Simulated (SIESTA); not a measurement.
The system is ZrB.

```xyz
2
Lattice="0.0000 2.3250 2.3250 2.3250 0.0000 2.3250 2.3250 2.3250 0.0000" Properties=species:S:1:pos:R:3 pbc="T T T"
Zr    0.0000    0.0000    0.0000
B     2.3250    2.3250    2.3250
```

Base run:

```yaml
Program: SIESTA 5.4.2
Functional: RPBE
Potentials_or_basis: PseudoDojo 0.4 standard (PBE files)
Basis: DZP (energy shift 0.003 Ry; two zetas on semicore shells)
Grid_cutoff: 800 Ry
Energy_shift: 0.003 Ry
k_mesh: 10 × 10 × 10
Occupations: fermi-dirac, width 0.05 eV
Spin: no spin polarisation
```

Its results: band gap on the k mesh none (metal or under the smearing width); pressure 37.9 GPa.

Q: The run is repeated on the same cell with these changes: functional from RPBE to PW91. What comes out?

A: Band gap on the k mesh none (metal or under the smearing width); pressure 36.0 GPa.

PW91 binds more tightly than RPBE, so the same cell stands under less pressure.

Caveats: the pressure on the cell as given is tens of GPa; the potentials were made for another functional, which shifts forces and pressure; the basis of atomic orbitals isn't converged, which shifts pressures, moduli and gaps.

Not every run made on this cell is shown here.

Wall time of the runs with 2 atoms in the input: PW91 band structure, 73 s; RPBE band structure, 73 s. They ran on one thread of Arm Neoverse V2. This isn't a like-for-like benchmark. The hosts were shared with other jobs, which can slow a run.
